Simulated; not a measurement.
**VH2: trial inputs**

The task: vary one input for VH2 at random, run each variation, and where one fails, undo its changes one group at a time.

Program: an electronic-structure code. Level of theory: DFT PBE, scalar-relativistic, plane waves, PAW for the reference; the trials change it, as their inputs show. These are calculated values, not measurements.

5 further runs of the same task are left out: 1 that didn't finish, 4 set aside as unsound or not needed.

**1. The starting structure**

It takes space group Fm-3m (No. 225, cubic). Conventional cell: a = 4.271 Å, b = 4.271 Å, c = 4.271 Å, α = 90.00°, β = 90.00°, γ = 90.00°. V (site symmetry m-3m) is surrounded by 8 H at 1.85 Å. H (site symmetry -43m) is surrounded by 4 V at 1.85 Å.

Coordinates:

```xyz
3
Lattice="0.0000 2.1355 2.1355 2.1355 0.0000 2.1355 2.1355 2.1355 0.0000" Properties=species:S:1:pos:R:3 pbc="T T T"
V     0.0000    0.0000    0.0000
H     1.0677    1.0677    1.0677
H     3.2032    3.2032    3.2032
```

Source of the structure: the Crystallography Open Database. It is taken as it stands there.

**2. The reference input**

File input.yaml:

```yaml
crystal:
  lattice:
    - [0.0, 2.1355, 2.1355]
    - [2.1355, 0.0, 2.1355]
    - [2.1355, 2.1355, 0.0]
  atoms:
    - { symbol: V, position: [0.0, 0.0, 0.0], spin: 2.0 }
    - { symbol: H, position: [0.25, 0.25, 0.25] }
    - { symbol: H, position: [0.75, 0.75, 0.75] }
basis:
  ecutwfc: 420
kpoints:
  mp_grid: { grid: [6, 6, 6] }
hamiltonian:
  xc: pbe
scf:
  occupations: { method: gaussian, width: 0.1 }
  lower_state_search: "off"
output:
  forces: true
  stress: true
  eigenvalues: true
  populations: true
magnetization:
  spin_polarized: true
```

Its results, from an earlier run: -981.5961 eV/atom at zero smearing, pressure -7.21 GPa, largest force 0.000 eV/Å, no gap on the mesh, in 20 SCF cycles and 5.5 s.

These settings were drawn at random to show what each does; none of the numbers is a converged property of the crystal. Energies are extrapolated to zero smearing. Many trials also carry a cap on SCF cycles, which stays when other changes are undone.

**3. Trial 1**

File input.yaml:

```yaml
crystal:
  lattice:
    - [0.0, 2.1355, 2.1355]
    - [2.1355, 0.0, 2.1355]
    - [2.1355, 2.1355, 0.0]
  atoms:
    - { symbol: V, position: [0.0, 0.0, 0.0] }
    - { symbol: H, position: [0.25, 0.25, 0.25] }
    - { symbol: H, position: [0.75, 0.75, 0.75] }
basis:
  ecutwfc: 260
kpoints:
  mp_grid: { grid: [6, 6, 6] }
hamiltonian:
  xc: pbe
scf:
  occupations: { method: gaussian, width: 0.1 }
  mixing: { ndim: 3, preconditioner: local_kerker }
  initial_density: { chi_scale: 0, normalization: atom }
  max_iter: 61
output:
  forces: true
  stress: true
  eigenvalues: true
```

Run with:

```sh
dft run input.yaml --threads 1 --pin off --max-ram 1331MiB --backend cpu --events-out ev --progress --plain --runs-dir out
```

Standard output, cut to the lines that bear on the results:

```text
Warning: basis.ecutwfc = 260 eV is below the records' recommended 420 eV, and the density's cutoff is lower with it unless basis.ecutrho_ratio is high enough to keep the records' density cutoff: compare with a run at a higher cutoff
Warning: RAYON_NUM_THREADS=1 ignored (pool sized by the plan → 1); use --threads N
[...]
Pseudopotentials: kind: paw
Pseudopotential: V, paw, valence charge 13, recommended cutoff 420 eV (normal), V.paw
Pseudopotential: H, paw, valence charge 1, recommended cutoff 420 eV (normal), H.paw
Functional definition: PBE
[...]
Crystal: 3 atoms, lattice volume = 19.477 Å³
Basis set: ecut = 260 eV, 169 PW (Γ), exchange–correlation on 32×32×32 points (8 copies of the dense FFT grid, shifted against one another)
Bands: 12, of which v1, the nominal top of the filled ones, is band 8 counted from 1 (7 counted from 0)
Symmetry: 48 space group operations
Space group: Fm-3m (ITA 225), of the structure as read, at distance tolerance 2.7e-5 Å
k-points: 16 of 216
[...]
SCF iter   1: F=—  HF=-2944.548411 eV  |F-HF|=—  |Δ(HF+E_count)|=         —  Δρ=1.22e-1  dr2=2.57e0  ethr=3.10e-3  ⟨swp⟩=4.0  Hψ=889  notcnv=0
[...]
SCF iter   7: F=-2943.728394 eV  HF=-2943.728394 eV  |F-HF|=1.74e-9  |Δ(HF+E_count)|=   6.15e-8  Δρ=1.59e-5  dr2=3.29e-8  ethr=6.67e-10  ⟨swp⟩=6.1  Hψ=837  notcnv=0
[...]
SCF converged after 7 iterations
Free energy (F): -2943.728394 eV
[...]
E sigma→0 (E₀):  -2943.726488 eV
Entropy (-TS):   -0.003813 eV (-1.271 meV/atom)
Fermi energy:    12.782746 eV
[...]
--- Forces (eV/Å), atoms counted from 1 ---
  atom   1  V     -0.00000000     0.00000000     0.00000000
  atom   2  H      0.00000000    -0.00000000     0.00000000
  atom   3  H      0.00000000     0.00000000     0.00000000
[...]
--- Stress (GPa, compression-positive) ---
      -13.933405       0.000000       0.000000
       -0.000000     -13.933405      -0.000000
        0.000000      -0.000000     -13.933405
  P = ⅓ Tr σ = -13.9334 GPa (-139.334 kbar)
--- Band table (eV; the first three rows and the last of 16) ---
  k-point 0: bands = ["-52.0304", "-25.6065", "-25.6065", "-25.6065", "1.7068", "12.0639", "12.0639", "12.0639", "13.6621", "13.6621", "14.1169", "28.6771"]
[...]
```

It took 1.7 s on 1 thread of an x86-64 CPU, shared host; peak memory 0.25 GiB.

The run converges in 7 SCF iterations on 16 irreducible k-points: energy 354 meV per atom above the reference, pressure -13.93 GPa, no gap on the mesh. It warns that the cutoff lies under the recommended one.

**4. Trial 2**

File input.yaml:

```yaml
crystal:
  lattice:
    - [0.0, 2.1355, 2.1355]
    - [2.1355, 0.0, 2.1355]
    - [2.1355, 2.1355, 0.0]
  atoms:
    - { symbol: V, position: [0.0, 0.0, 0.0] }
    - { symbol: H, position: [0.25, 0.25, 0.25] }
    - { symbol: H, position: [0.75, 0.75, 0.75] }
basis:
  ecutwfc: 420
  ecutrho_ratio: 2
kpoints:
  mp_grid: { grid: [4, 4, 4], shift: [0.5, 0.5, 0] }
hamiltonian:
  xc: pbe
scf:
  occupations: { method: gaussian, width: 0.1 }
  max_iter: 78
output:
  forces: true
  stress: true
  eigenvalues: true
```

Run with:

```sh
dft run input.yaml --threads 1 --pin off --max-ram 1331MiB --backend cpu --events-out ev --progress --plain --runs-dir out
```

Standard output, cut to the lines that bear on the results:

```text
Warning: basis.ecutrho_ratio = 2 (ecutrho = 840 eV) is below the records' recommended 1680 eV
Warning: crystal.symmetry: narrowed to the stabiliser of the k-point mesh — unitary ops 48 → 16; excluded 32 operations that carry a point of the 4×4×4 mesh (shift [0.5, 0.5, 0]) off the mesh (the run samples exactly the mesh kpoints.mp_grid names, as under crystal.symmetry.detect: false, [...]
settings of this run that can trade accuracy for cost: basis.ecutrho_ratio < 4. Do not mix this run's numbers with those of runs without the same settings; the input reference describes each key
Warning: RAYON_NUM_THREADS=1 ignored (pool sized by the plan → 1); use --threads N
[...]
Pseudopotentials: kind: paw
Pseudopotential: V, paw, valence charge 13, recommended cutoff 420 eV (normal), V.paw
Pseudopotential: H, paw, valence charge 1, recommended cutoff 420 eV (normal), H.paw
Functional definition: PBE
[...]
Crystal: 3 atoms, lattice volume = 19.477 Å³
Basis set: ecut = 420 eV, 339 PW (Γ), exchange–correlation on 36×36×36 points (8 copies of the dense FFT grid, shifted against one another)
[...]
SCF iter   6: F=-2944.792795 eV  HF=-2944.792795 eV  |F-HF|=1.82e-12  |Δ(HF+E_count)|=  5.68e-10  Δρ=6.04e-7  dr2=3.85e-11  ethr=1.15e-11  ⟨swp⟩=1.9  Hψ=429  notcnv=0
[...]
SCF converged after 6 iterations
Free energy (F): -2944.792795 eV
[...]
E sigma→0 (E₀):  -2944.789109 eV
Entropy (-TS):   -0.007372 eV (-2.457 meV/atom)
Fermi energy:    13.031744 eV
[...]
--- Forces (eV/Å), atoms counted from 1 ---
  atom   1  V      0.00000000     0.00000000    -0.00000000
  atom   2  H      0.00000000     0.00000000     0.00000000
  atom   3  H      0.00000000     0.00000000     0.00000000
[...]
--- Stress (GPa, compression-positive) ---
       -5.561287       0.000000       0.000000
        0.000000      -5.561287       0.000000
        0.000000       0.000000     -10.678436
  P = ⅓ Tr σ = -7.2670 GPa (-72.670 kbar)
--- Band table (eV; the first three rows and the last of 11) ---
  k-point 0: bands = ["-51.5272", "-25.2658", "-25.2577", "-25.2577", "2.2535", "10.3146", "12.3462", "12.3462", "13.3946", "13.8599", "16.1012", "25.9890"]
[...]
settings of this run that can trade accuracy for cost: basis.ecutrho_ratio < 4. Do not mix this run's numbers with those of runs without the same settings; the input reference describes each key
```

It took 2 s on 1 thread of an x86-64 CPU, shared host; peak memory 0.27 GiB.

The run converges in 6 SCF iterations on 11 irreducible k-points: energy 0.25 meV per atom below the reference, pressure -7.27 GPa, no gap on the mesh. It warns that the density cutoff lies under the recommended one; that the mesh lowers the symmetry.

**5. Trial 3**

File input.yaml:

```yaml
crystal:
  lattice:
    - [0.0, 2.2629861513, 2.2629861513]
    - [2.2629861513, 0.0, 2.2629861513]
    - [2.2629861513, 2.2629861513, 0.0]
  atoms:
    - { symbol: V, position: [0.0, 0.0, 0.0] }
    - { symbol: H, position: [0.25, 0.25, 0.25] }
    - { symbol: H, position: [0.75, 0.75, 0.75] }
basis:
  ecutwfc: "26 Ry"
kpoints:
  mp_grid: { grid: [3, 7, 4] }
hamiltonian:
  xc: pbe
scf:
  occupations: { method: gaussian, width: 0.1 }
output:
  forces: true
  stress: true
  eigenvalues: true
```

Run with:

```sh
dft run input.yaml --threads 1 --pin off --max-ram 1331MiB --backend cpu --events-out ev --progress --plain --runs-dir out
```

Standard output, cut to the lines that bear on the results:

```text
Warning: basis.ecutwfc = 353.74802119784397 eV is below the records' recommended 420 eV, and the density's cutoff is lower with it unless basis.ecutrho_ratio is high enough to keep the records' density cutoff: compare with a run at a higher cutoff
Warning: crystal.symmetry: narrowed to the stabiliser of the k-point mesh — unitary ops 48 → 2; excluded 46 operations that carry a point of the 3×7×4 mesh (shift [0, 0, 0]) off the mesh (the run samples exactly the mesh kpoints.mp_grid names, as under crystal.symmetry.detect: false, and [...]
Warning: RAYON_NUM_THREADS=1 ignored (pool sized by the plan → 1); use --threads N
[...]
Pseudopotentials: kind: paw
Pseudopotential: V, paw, valence charge 13, recommended cutoff 420 eV (normal), V.paw
Pseudopotential: H, paw, valence charge 1, recommended cutoff 420 eV (normal), H.paw
Functional definition: PBE
[...]
Crystal: 3 atoms, lattice volume = 23.178 Å³
Basis set: ecut = 353.74802119784397 eV, 339 PW (Γ), exchange–correlation on 40×40×40 points (8 copies of the dense FFT grid, shifted against one another)
Bands: 12, of which v1, the nominal top of the filled ones, is band 8 counted from 1 (7 counted from 0)
Symmetry: 2 space group operations
k-points: 43 of 84
[...]
SCF iter   1: F=—  HF=-2944.338546 eV  |F-HF|=—  |Δ(HF+E_count)|=         —  Δρ=8.48e-3  dr2=7.98e-3  ethr=1.77e-3  ⟨swp⟩=4.0  Hψ=2349  notcnv=0
[...]
SCF iter   6: F=-2944.337366 eV  HF=-2944.337366 eV  |F-HF|=2.68e-9  |Δ(HF+E_count)|=   1.01e-7  Δρ=9.79e-6  dr2=1.02e-8  ethr=6.67e-10  ⟨swp⟩=4.7  Hψ=1790  notcnv=0
[...]
SCF converged after 6 iterations
Free energy (F): -2944.337366 eV
[...]
E sigma→0 (E₀):  -2944.331801 eV
Entropy (-TS):   -0.011130 eV (-3.710 meV/atom)
Fermi energy:    10.542795 eV
[...]
--- Forces (eV/Å), atoms counted from 1 ---
  atom   1  V      0.00000000     0.00000000     0.00000000
  atom   2  H      0.05757823    -0.00204743     0.01412418
  atom   3  H     -0.05757823     0.00204743    -0.01412418
[...]
--- Stress (GPa, compression-positive) ---
      -25.248122       0.367873      -0.374123
        0.367876     -23.549410       0.549762
       -0.374124       0.549759     -24.131273
  P = ⅓ Tr σ = -24.3096 GPa (-243.096 kbar)
--- Band table (eV; the first three rows and the last of 43) ---
  k-point 0: bands = ["-54.2043", "-27.9914", "-27.9457", "-27.9252", "0.2434", "9.7156", "9.7387", "9.7561", "11.0270", "11.0352", "11.3120", "24.5711"]
[...]
```

Run time: 2.4 s. Hardware: 1 thread of an x86-64 CPU, shared host; peak memory 0.28 GiB.

The run converges in 6 SCF iterations on 43 irreducible k-points: energy 152 meV per atom above the reference, pressure -24.31 GPa, largest force 0.059 eV/Å, no gap on the mesh. It warns that the cutoff lies under the recommended one; that the mesh lowers the symmetry.

(Part 1 of 2 ends here.)
